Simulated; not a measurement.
# GeH (doublet): wB97M-V, B2PLYP over a scan of the distance Ge1–H2, cc-pVQZ

Aim: run GeH (doublet) with these functionals over a scan of the distance Ge1–H2, and hold them against the top wave-function level at the same points.

Method: cc-pVQZ, all electrons in the functionals, frozen cores in the correlation of double hybrids and RPA; program: unnamed code, Gaussian basis.

The runs, in order: wB97M-V, B2PLYP, at 1.312 Å; 1.434 Å; 1.601 Å; 1.784 Å; 1.946 Å; 2.265 Å; 2.550 Å; 2.918 Å; 3.483 Å; 4.372 Å; 5.486 Å.

10 further runs of the same task are left out: 1 for a known fault of the program, 9 that didn't finish. Runs told in other sessions of the task aren't counted.

## 1. The system

The geometry derives from a PBE0/def2-TZVP stationary point (not a proven minimum). One bond is set to the value named and the two fragments are kept rigid. No spin-orbit coupling is included. The filled d shell of Ge may be among the frozen orbitals whatever the setting's name suggests.

2 atoms, charge 0, spin multiplicity 2.

Atoms are counted from 1 here; the program's logs count them from 0.

Bond lengths: Ge1–H2 1.601 Å.

No dispersion term is added; wB97M-V holds VV10 nonlocal correlation.

The geometry shown and the zero of energy belong to the point 1.601 Å. The yardstick, UCCSDT(Q), and other wave-function levels (R restricted, U unrestricted, valence and pair active spaces) come from earlier runs.

## 2. wB97M-V, 1.312 Å

The input, in.yaml:

```yaml
crystal:
  periodic: [false, false, false]
  atoms:
    - {symbol: Ge, position_ang: [0.000000, 0.000000, 0.000000]}
    - {symbol: H, position_ang: [0.000000, 0.000000, 1.312000]}
basis:
  gaussian: {orbitals: cc-pVQZ}
magnetization: {spin_polarized: true, initial_magnetization: 1}
hamiltonian: {xc: {name: wB97M-V}}
output: {forces: true, orbitals: {seedname: orbitals}}
```

Command:

```sh
> dft run in.yaml --threads 2 --pin off --events-out ev --progress --plain --max-ram 24576MiB --backend cuda --devices 0, --max-vram 18GiB
```

Output (excerpt; [...] marks lines left out):

```text
Functional definition: wB97M-V
  name "wB97M-V"
  cite "Mardirossian & Head-Gordon, J. Chem. Phys. 144, 214110 (2016) doi:10.1063/1.4952647"
  cite "Becke, J. Chem. Phys. 107, 8554 (1997) doi:10.1063/1.475007"
  cite "Vydrov & Van Voorhis, J. Chem. Phys. 133, 244103 (2010) doi:10.1063/1.3521275"
  # Of w^i u^j: cxij and so on, Table III.
[...]
  gx(w, u) = 1 - cx + cx01*u + cx10*w
  gss(w, u) = css00 + css04*u^4 + css10*w + css20*w^2 + css43*w^4*u^3
  gos(w, u) = cos00 + cos10*w + (cos20 + cos21*u)*w^2 + (cos60 + cos61*u)*w^6
[...]
      + integral(e_c_pw_mod_opposite_spin*gos(b97_w_opposite, b97_u_opposite)) + vv10(b, c)
534 factors; their error is unknown
107 factors; integrals over basis functions are off by at most 7.0e-5 eV
[...]
mean field -56529.54251990 eV, -2077.4223705060 hartree, gradient 3.1e-5 eV, S^2 0.752768; 1 other end points of the search recorded, 0 dependent functions left out
[...]
reference -56529.54255514 eV, -2077.4223718012 hartree; 17, 16 occupied and 81, 82 virtual orbitals, 534 factors
Total energy: -56529.54255514 eV, -2077.4223718012 hartree
Atom 0 at     0.000000     0.000000     0.000000 Å, force    -0.000000     0.000000    -7.187360 eV/Å
Atom 1 at     0.000000     0.000000     1.312000 Å, force     0.000000     0.000000     7.187360 eV/Å
Dipole moment:     0.000000    -0.000000     0.139855 e Å
```

Run time: 12 s. Hardware: 1 × H100 (card shared with other runs) with 2 threads of AMD EPYC 7R13, shared host; peak host memory 0.83 GiB.

From the report: ⟨S²⟩ of the determinant 0.753 (pure doublet: 0.75).

## 3. wB97M-V, 1.434 Å

The input, in.yaml:

```yaml
crystal:
  periodic: [false, false, false]
  atoms:
    - {symbol: Ge, position_ang: [0.000000, 0.000000, 0.000000]}
    - {symbol: H, position_ang: [0.000000, 0.000000, 1.434000]}
basis:
  gaussian: {orbitals: cc-pVQZ}
magnetization: {spin_polarized: true, initial_magnetization: 1}
hamiltonian: {xc: {name: wB97M-V}}
output: {orbitals: {seedname: orbitals}}
```

Same command.

Output (excerpt; [...] marks lines left out):

```text
Functional definition: wB97M-V
  name "wB97M-V"
  cite "Mardirossian & Head-Gordon, J. Chem. Phys. 144, 214110 (2016) doi:10.1063/1.4952647"
  cite "Becke, J. Chem. Phys. 107, 8554 (1997) doi:10.1063/1.475007"
  cite "Vydrov & Van Voorhis, J. Chem. Phys. 133, 244103 (2010) doi:10.1063/1.3521275"
  # Of w^i u^j: cxij and so on, Table III.
[...]
  gx(w, u) = 1 - cx + cx01*u + cx10*w
  gss(w, u) = css00 + css04*u^4 + css10*w + css20*w^2 + css43*w^4*u^3
  gos(w, u) = cos00 + cos10*w + (cos20 + cos21*u)*w^2 + (cos60 + cos61*u)*w^6
[...]
      + integral(e_c_pw_mod_opposite_spin*gos(b97_w_opposite, b97_u_opposite)) + vv10(b, c)
534 factors; their error is unknown
107 factors; integrals over basis functions are off by at most 7.6e-5 eV
[...]
mean field -56530.14238299 eV, -2077.4444150682 hartree, gradient 3.2e-5 eV, S^2 0.752758; 0 other end points of the search recorded, 0 dependent functions left out
reference -56530.14241839 eV, -2077.4444163689 hartree; 17, 16 occupied and 81, 82 virtual orbitals, 534 factors
Total energy: -56530.14241839 eV, -2077.4444163689 hartree
```

Run time: 6 s. Hardware: 1 × H100 (card shared with other runs) with 2 threads of AMD EPYC 7R13, shared host; peak host memory 0.82 GiB.

From the report: ⟨S²⟩ of the determinant 0.753 (pure doublet: 0.75).

## 4. wB97M-V, 1.601 Å

The input, in.yaml:

```yaml
crystal:
  periodic: [false, false, false]
  atoms:
    - {symbol: Ge, position_ang: [0.000000, 0.000000, 0.000000]}
    - {symbol: H, position_ang: [0.000000, 0.000000, 1.601240]}
basis:
  gaussian: {orbitals: cc-pVQZ}
magnetization: {spin_polarized: true, initial_magnetization: 1}
hamiltonian: {xc: {name: wB97M-V}}
output: {forces: true, orbitals: {seedname: orbitals}}
```

Launched as before.

Output (excerpt; [...] marks lines left out):

```text
Functional definition: wB97M-V
  name "wB97M-V"
  cite "Mardirossian & Head-Gordon, J. Chem. Phys. 144, 214110 (2016) doi:10.1063/1.4952647"
  cite "Becke, J. Chem. Phys. 107, 8554 (1997) doi:10.1063/1.475007"
  cite "Vydrov & Van Voorhis, J. Chem. Phys. 133, 244103 (2010) doi:10.1063/1.3521275"
  # Of w^i u^j: cxij and so on, Table III.
[...]
  gx(w, u) = 1 - cx + cx01*u + cx10*w
  gss(w, u) = css00 + css04*u^4 + css10*w + css20*w^2 + css43*w^4*u^3
  gos(w, u) = cos00 + cos10*w + (cos20 + cos21*u)*w^2 + (cos60 + cos61*u)*w^6
[...]
      + integral(e_c_pw_mod_opposite_spin*gos(b97_w_opposite, b97_u_opposite)) + vv10(b, c)
534 factors; their error is unknown
108 factors; integrals over basis functions are off by at most 8.1e-5 eV
[...]
mean field -56530.34790351 eV, -2077.4519678078 hartree, gradient 6.7e-5 eV, S^2 0.752767; 0 other end points of the search recorded, 0 dependent functions left out
[...]
reference -56530.34793899 eV, -2077.4519691120 hartree; 17, 16 occupied and 81, 82 virtual orbitals, 534 factors
Total energy: -56530.34793899 eV, -2077.4519691120 hartree
Atom 0 at     0.000000     0.000000     0.000000 Å, force     0.000000    -0.000000     0.167629 eV/Å
Atom 1 at     0.000000     0.000000     1.601240 Å, force     0.000000     0.000000    -0.167629 eV/Å
Dipole moment:     0.000000    -0.000000    -0.033310 e Å
```

Run time: 14 s. Hardware: 1 × H100 (card shared with other runs) with 2 threads of AMD EPYC 7R13, shared host; peak host memory 0.84 GiB.

From the report: ⟨S²⟩ of the determinant 0.753 (pure doublet: 0.75).

## 5. wB97M-V, 1.784 Å

The input, in.yaml:

```yaml
crystal:
  periodic: [false, false, false]
  atoms:
    - {symbol: Ge, position_ang: [0.000000, 0.000000, 0.000000]}
    - {symbol: H, position_ang: [0.000000, 0.000000, 1.784000]}
basis:
  gaussian: {orbitals: cc-pVQZ}
magnetization: {spin_polarized: true, initial_magnetization: 1}
hamiltonian: {xc: {name: wB97M-V}}
output: {orbitals: {seedname: orbitals}}
```

Same command.

Output (excerpt; [...] marks lines left out):

```text
Functional definition: wB97M-V
  name "wB97M-V"
  cite "Mardirossian & Head-Gordon, J. Chem. Phys. 144, 214110 (2016) doi:10.1063/1.4952647"
  cite "Becke, J. Chem. Phys. 107, 8554 (1997) doi:10.1063/1.475007"
  cite "Vydrov & Van Voorhis, J. Chem. Phys. 133, 244103 (2010) doi:10.1063/1.3521275"
  # Of w^i u^j: cxij and so on, Table III.
[...]
  gx(w, u) = 1 - cx + cx01*u + cx10*w
  gss(w, u) = css00 + css04*u^4 + css10*w + css20*w^2 + css43*w^4*u^3
  gos(w, u) = cos00 + cos10*w + (cos20 + cos21*u)*w^2 + (cos60 + cos61*u)*w^6
[...]
      + integral(e_c_pw_mod_opposite_spin*gos(b97_w_opposite, b97_u_opposite)) + vv10(b, c)
534 factors; their error is unknown
108 factors; integrals over basis functions are off by at most 1.1e-4 eV
[...]
mean field -56530.14953170 eV, -2077.4446777784 hartree, gradient 2.8e-5 eV, S^2 0.752894; 0 other end points of the search recorded, 0 dependent functions left out
reference -56530.14956718 eV, -2077.4446790823 hartree; 17, 16 occupied and 81, 82 virtual orbitals, 534 factors
Total energy: -56530.14956718 eV, -2077.4446790823 hartree
```

Wall time 3.2 s (1 × H100 (card shared with other runs) with 2 threads of AMD EPYC 7R13, shared host); peak host memory 0.83 GiB.

From the report: ⟨S²⟩ of the determinant 0.753 (pure doublet: 0.75).

From 1.601 Å: +19.1 kJ/mol.

## 6. wB97M-V, 1.946 Å

in.yaml, as its differences from that of step 5:

```diff
@@ -4,3 +4,3 @@
     - {symbol: Ge, position_ang: [0.000000, 0.000000, 0.000000]}
-    - {symbol: H, position_ang: [0.000000, 0.000000, 1.784000]}
+    - {symbol: H, position_ang: [0.000000, 0.000000, 1.946000]}
 basis:
```

The command is unchanged.

Output (excerpt; [...] marks lines left out):

```text
Functional definition: wB97M-V
  name "wB97M-V"
  cite "Mardirossian & Head-Gordon, J. Chem. Phys. 144, 214110 (2016) doi:10.1063/1.4952647"
  cite "Becke, J. Chem. Phys. 107, 8554 (1997) doi:10.1063/1.475007"
  cite "Vydrov & Van Voorhis, J. Chem. Phys. 133, 244103 (2010) doi:10.1063/1.3521275"
  # Of w^i u^j: cxij and so on, Table III.
[...]
  gx(w, u) = 1 - cx + cx01*u + cx10*w
  gss(w, u) = css00 + css04*u^4 + css10*w + css20*w^2 + css43*w^4*u^3
  gos(w, u) = cos00 + cos10*w + (cos20 + cos21*u)*w^2 + (cos60 + cos61*u)*w^6
[...]
      + integral(e_c_pw_mod_opposite_spin*gos(b97_w_opposite, b97_u_opposite)) + vv10(b, c)
534 factors; their error is unknown
108 factors; integrals over basis functions are off by at most 1.3e-4 eV
[...]
mean field -56529.80429546 eV, -2077.4319905806 hartree, gradient 6.8e-6 eV, S^2 0.753331; 0 other end points of the search recorded, 0 dependent functions left out
reference -56529.80433094 eV, -2077.4319918846 hartree; 17, 16 occupied and 81, 82 virtual orbitals, 534 factors
Total energy: -56529.80433094 eV, -2077.4319918846 hartree
```

It took 7 s on 1 × H100 (card shared with other runs) with 2 threads of AMD EPYC 7R13, shared host; peak host memory 0.82 GiB.

From the report: ⟨S²⟩ of the determinant 0.753 (pure doublet: 0.75).

From 1.601 Å: +52.5 kJ/mol.

## 7. wB97M-V, 2.265 Å

in.yaml, as its differences from that of step 6:

```diff
@@ -4,3 +4,3 @@
     - {symbol: Ge, position_ang: [0.000000, 0.000000, 0.000000]}
-    - {symbol: H, position_ang: [0.000000, 0.000000, 1.946000]}
+    - {symbol: H, position_ang: [0.000000, 0.000000, 2.265000]}
 basis:
```

Launched as before.

Output (excerpt; [...] marks lines left out):

```text
Functional definition: wB97M-V
  name "wB97M-V"
  cite "Mardirossian & Head-Gordon, J. Chem. Phys. 144, 214110 (2016) doi:10.1063/1.4952647"
  cite "Becke, J. Chem. Phys. 107, 8554 (1997) doi:10.1063/1.475007"
  cite "Vydrov & Van Voorhis, J. Chem. Phys. 133, 244103 (2010) doi:10.1063/1.3521275"
  # Of w^i u^j: cxij and so on, Table III.
[...]
  gx(w, u) = 1 - cx + cx01*u + cx10*w
  gss(w, u) = css00 + css04*u^4 + css10*w + css20*w^2 + css43*w^4*u^3
  gos(w, u) = cos00 + cos10*w + (cos20 + cos21*u)*w^2 + (cos60 + cos61*u)*w^6
[...]
      + integral(e_c_pw_mod_opposite_spin*gos(b97_w_opposite, b97_u_opposite)) + vv10(b, c)
534 factors; their error is unknown
108 factors; integrals over basis functions are off by at most 1.5e-4 eV
[...]
mean field -56528.98327500 eV, -2077.4018186352 hartree, gradient 3.7e-5 eV, S^2 0.759806; 3 other end points of the search recorded, 0 dependent functions left out
reference -56528.98331072 eV, -2077.4018199480 hartree; 17, 16 occupied and 81, 82 virtual orbitals, 534 factors
Total energy: -56528.98331072 eV, -2077.4018199480 hartree
```

Wall time 4.3 s (1 × H100 (card shared with other runs) with 2 threads of AMD EPYC 7R13, shared host); peak host memory 0.82 GiB.

From the report: ⟨S²⟩ of the determinant 0.760 (pure doublet: 0.75).

From 1.601 Å: +131.7 kJ/mol.

## 8. wB97M-V, 2.550 Å

in.yaml, as its differences from that of step 7:

```diff
@@ -4,3 +4,3 @@
     - {symbol: Ge, position_ang: [0.000000, 0.000000, 0.000000]}
-    - {symbol: H, position_ang: [0.000000, 0.000000, 2.265000]}
+    - {symbol: H, position_ang: [0.000000, 0.000000, 2.550000]}
 basis:
```

Launched as before.

Output (excerpt; [...] marks lines left out):

```text
Functional definition: wB97M-V
  name "wB97M-V"
  cite "Mardirossian & Head-Gordon, J. Chem. Phys. 144, 214110 (2016) doi:10.1063/1.4952647"
  cite "Becke, J. Chem. Phys. 107, 8554 (1997) doi:10.1063/1.475007"
  cite "Vydrov & Van Voorhis, J. Chem. Phys. 133, 244103 (2010) doi:10.1063/1.3521275"
  # Of w^i u^j: cxij and so on, Table III.
[...]
  gx(w, u) = 1 - cx + cx01*u + cx10*w
  gss(w, u) = css00 + css04*u^4 + css10*w + css20*w^2 + css43*w^4*u^3
  gos(w, u) = cos00 + cos10*w + (cos20 + cos21*u)*w^2 + (cos60 + cos61*u)*w^6
[...]
      + integral(e_c_pw_mod_opposite_spin*gos(b97_w_opposite, b97_u_opposite)) + vv10(b, c)
534 factors; their error is unknown
108 factors; integrals over basis functions are off by at most 1.5e-4 eV
[...]
mean field -56528.28930218 eV, -2077.3763156044 hartree, gradient 4.5e-5 eV, S^2 0.908008; 3 other end points of the search recorded, 0 dependent functions left out
reference -56528.28933823 eV, -2077.3763169292 hartree; 17, 16 occupied and 81, 82 virtual orbitals, 534 factors
Total energy: -56528.28933823 eV, -2077.3763169292 hartree
```

It took 2.9 s on 1 × H100 (card shared with other runs) with 2 threads of AMD EPYC 7R13, shared host; peak host memory 0.83 GiB.

From the report: ⟨S²⟩ of the determinant 0.908 (pure doublet: 0.75).

From 1.601 Å: +198.6 kJ/mol.

## 9. wB97M-V, 2.918 Å

in.yaml, as its differences from that of step 8:

```diff
@@ -4,3 +4,3 @@
     - {symbol: Ge, position_ang: [0.000000, 0.000000, 0.000000]}
-    - {symbol: H, position_ang: [0.000000, 0.000000, 2.550000]}
+    - {symbol: H, position_ang: [0.000000, 0.000000, 2.918000]}
 basis:
```

Same command.

Output (excerpt; [...] marks lines left out):

```text
Functional definition: wB97M-V
  name "wB97M-V"
  cite "Mardirossian & Head-Gordon, J. Chem. Phys. 144, 214110 (2016) doi:10.1063/1.4952647"
  cite "Becke, J. Chem. Phys. 107, 8554 (1997) doi:10.1063/1.475007"
  cite "Vydrov & Van Voorhis, J. Chem. Phys. 133, 244103 (2010) doi:10.1063/1.3521275"
  # Of w^i u^j: cxij and so on, Table III.
[...]
  gx(w, u) = 1 - cx + cx01*u + cx10*w
  gss(w, u) = css00 + css04*u^4 + css10*w + css20*w^2 + css43*w^4*u^3
  gos(w, u) = cos00 + cos10*w + (cos20 + cos21*u)*w^2 + (cos60 + cos61*u)*w^6
[...]
      + integral(e_c_pw_mod_opposite_spin*gos(b97_w_opposite, b97_u_opposite)) + vv10(b, c)
534 factors; their error is unknown
108 factors; integrals over basis functions are off by at most 1.5e-4 eV
[...]
mean field -56527.75779462 eV, -2077.3567830618 hartree, gradient 7.2e-6 eV, S^2 1.384628; 8 other end points of the search recorded, 0 dependent functions left out
reference -56527.75783111 eV, -2077.3567844029 hartree; 17, 16 occupied and 81, 82 virtual orbitals, 534 factors
Total energy: -56527.75783111 eV, -2077.3567844029 hartree
```

Wall time 5 s (1 × H100 (card shared with other runs) with 2 threads of AMD EPYC 7R13, shared host); peak host memory 0.83 GiB.

From the report: ⟨S²⟩ of the determinant 1.385 (pure doublet: 0.75). The determinant of wB97M-V (⟨S²⟩ 1.38) is far from a pure spin state, so its energy mixes those of several spin states; that is harmless only where they are near-degenerate.

From 1.601 Å: +249.9 kJ/mol.

## 10. wB97M-V, 3.483 Å

in.yaml, as its differences from that of step 9:

```diff
@@ -4,3 +4,3 @@
     - {symbol: Ge, position_ang: [0.000000, 0.000000, 0.000000]}
-    - {symbol: H, position_ang: [0.000000, 0.000000, 2.918000]}
+    - {symbol: H, position_ang: [0.000000, 0.000000, 3.483000]}
 basis:
```

Launched as before.

Output (excerpt; [...] marks lines left out):

```text
Functional definition: wB97M-V
  name "wB97M-V"
  cite "Mardirossian & Head-Gordon, J. Chem. Phys. 144, 214110 (2016) doi:10.1063/1.4952647"
  cite "Becke, J. Chem. Phys. 107, 8554 (1997) doi:10.1063/1.475007"
  cite "Vydrov & Van Voorhis, J. Chem. Phys. 133, 244103 (2010) doi:10.1063/1.3521275"
  # Of w^i u^j: cxij and so on, Table III.
[...]
  gx(w, u) = 1 - cx + cx01*u + cx10*w
  gss(w, u) = css00 + css04*u^4 + css10*w + css20*w^2 + css43*w^4*u^3
  gos(w, u) = cos00 + cos10*w + (cos20 + cos21*u)*w^2 + (cos60 + cos61*u)*w^6
[...]
      + integral(e_c_pw_mod_opposite_spin*gos(b97_w_opposite, b97_u_opposite)) + vv10(b, c)
534 factors; their error is unknown
108 factors; integrals over basis functions are off by at most 1.6e-4 eV
[...]
mean field -56527.47239168 eV, -2077.3462946974 hartree, gradient 8.8e-6 eV, S^2 1.663636; 9 other end points of the search recorded, 0 dependent functions left out
reference -56527.47242939 eV, -2077.3462960830 hartree; 17, 16 occupied and 81, 82 virtual orbitals, 534 factors
Total energy: -56527.47242939 eV, -2077.3462960830 hartree
```

Run time: 12 s. Hardware: 1 × H100 (card shared with other runs) with 2 threads of AMD EPYC 7R13, shared host; peak host memory 0.82 GiB.

From the report: ⟨S²⟩ of the determinant 1.664 (pure doublet: 0.75). The determinant of wB97M-V (⟨S²⟩ 1.66) is far from a pure spin state, so its energy mixes those of several spin states; that is harmless only where they are near-degenerate.

From 1.601 Å: +277.4 kJ/mol.

## 11. wB97M-V, 4.372 Å

The input, in.yaml:

```yaml
crystal:
  periodic: [false, false, false]
  atoms:
    - {symbol: Ge, position_ang: [0.000000, 0.000000, 0.000000]}
    - {symbol: H, position_ang: [0.000000, 0.000000, 4.372000]}
basis:
  gaussian: {orbitals: cc-pVQZ}
magnetization: {spin_polarized: true, initial_magnetization: 1}
hamiltonian: {xc: {name: wB97M-V}}
output: {forces: true, orbitals: {seedname: orbitals}}
```

Same command.

Output (excerpt; [...] marks lines left out):

```text
Functional definition: wB97M-V
  name "wB97M-V"
  cite "Mardirossian & Head-Gordon, J. Chem. Phys. 144, 214110 (2016) doi:10.1063/1.4952647"
  cite "Becke, J. Chem. Phys. 107, 8554 (1997) doi:10.1063/1.475007"
  cite "Vydrov & Van Voorhis, J. Chem. Phys. 133, 244103 (2010) doi:10.1063/1.3521275"
  # Of w^i u^j: cxij and so on, Table III.
[...]
  gx(w, u) = 1 - cx + cx01*u + cx10*w
  gss(w, u) = css00 + css04*u^4 + css10*w + css20*w^2 + css43*w^4*u^3
  gos(w, u) = cos00 + cos10*w + (cos20 + cos21*u)*w^2 + (cos60 + cos61*u)*w^6
[...]
      + integral(e_c_pw_mod_opposite_spin*gos(b97_w_opposite, b97_u_opposite)) + vv10(b, c)
534 factors; their error is unknown
108 factors; integrals over basis functions are off by at most 1.6e-4 eV
[...]
mean field -56527.39882930 eV, -2077.3435913299 hartree, gradient 1.4e-8 eV, S^2 1.745732; 6 other end points of the search recorded, 0 dependent functions left out
[...]
reference -56527.39886969 eV, -2077.3435928141 hartree; 17, 16 occupied and 81, 82 virtual orbitals, 534 factors
Total energy: -56527.39886969 eV, -2077.3435928141 hartree
Atom 0 at     0.000000     0.000000     0.000000 Å, force     0.000000    -0.000000     0.012332 eV/Å
Atom 1 at     0.000000     0.000000     4.372000 Å, force    -0.000000     0.000000    -0.012332 eV/Å
Dipole moment:     0.000000    -0.000000    -0.003850 e Å
```

Wall time 53 s (1 × H100 (card shared with other runs) with 2 threads of AMD EPYC 7R13, shared host); peak host memory 0.84 GiB.

From the report: ⟨S²⟩ of the determinant 1.746 (pure doublet: 0.75). The determinant of wB97M-V (⟨S²⟩ 1.75) is far from a pure spin state, so its energy mixes those of several spin states; that is harmless only where they are near-degenerate.

From 1.601 Å: +284.5 kJ/mol.

## 12. wB97M-V, 5.486 Å

in.yaml, as its differences from that of step 11:

```diff
@@ -4,3 +4,3 @@
     - {symbol: Ge, position_ang: [0.000000, 0.000000, 0.000000]}
-    - {symbol: H, position_ang: [0.000000, 0.000000, 4.372000]}
+    - {symbol: H, position_ang: [0.000000, 0.000000, 5.486000]}
 basis:
```

The command is unchanged.

Output (excerpt; [...] marks lines left out):

```text
Functional definition: wB97M-V
  name "wB97M-V"
  cite "Mardirossian & Head-Gordon, J. Chem. Phys. 144, 214110 (2016) doi:10.1063/1.4952647"
  cite "Becke, J. Chem. Phys. 107, 8554 (1997) doi:10.1063/1.475007"
  cite "Vydrov & Van Voorhis, J. Chem. Phys. 133, 244103 (2010) doi:10.1063/1.3521275"
  # Of w^i u^j: cxij and so on, Table III.
[...]
  gx(w, u) = 1 - cx + cx01*u + cx10*w
  gss(w, u) = css00 + css04*u^4 + css10*w + css20*w^2 + css43*w^4*u^3
  gos(w, u) = cos00 + cos10*w + (cos20 + cos21*u)*w^2 + (cos60 + cos61*u)*w^6
[...]
      + integral(e_c_pw_mod_opposite_spin*gos(b97_w_opposite, b97_u_opposite)) + vv10(b, c)
534 factors; their error is unknown
108 factors; integrals over basis functions are off by at most 1.4e-4 eV
[...]
mean field -56527.39555158 eV, -2077.3434708759 hartree, gradient 2.1e-7 eV, S^2 1.752401; 7 other end points of the search recorded, 0 dependent functions left out
[...]
reference -56527.39559555 eV, -2077.3434724915 hartree; 17, 16 occupied and 81, 82 virtual orbitals, 534 factors
Total energy: -56527.39559555 eV, -2077.3434724915 hartree
Atom 0 at     0.000000     0.000000     0.000000 Å, force     0.000000    -0.000000     0.001723 eV/Å
Atom 1 at     0.000000     0.000000     5.486000 Å, force    -0.000000     0.000000    -0.001723 eV/Å
Dipole moment:     0.000000     0.000519     0.000675 e Å
```

Run time: 23 s. Hardware: 1 × H100 (card shared with other runs) with 2 threads of AMD EPYC 7R13, shared host; peak host memory 0.84 GiB.

From the report: ⟨S²⟩ of the determinant 1.752 (pure doublet: 0.75). The determinant of wB97M-V (⟨S²⟩ 1.75) is far from a pure spin state, so its energy mixes those of several spin states; that is harmless only where they are near-degenerate.

From 1.601 Å: +284.9 kJ/mol.

[end of part 1 of 2]
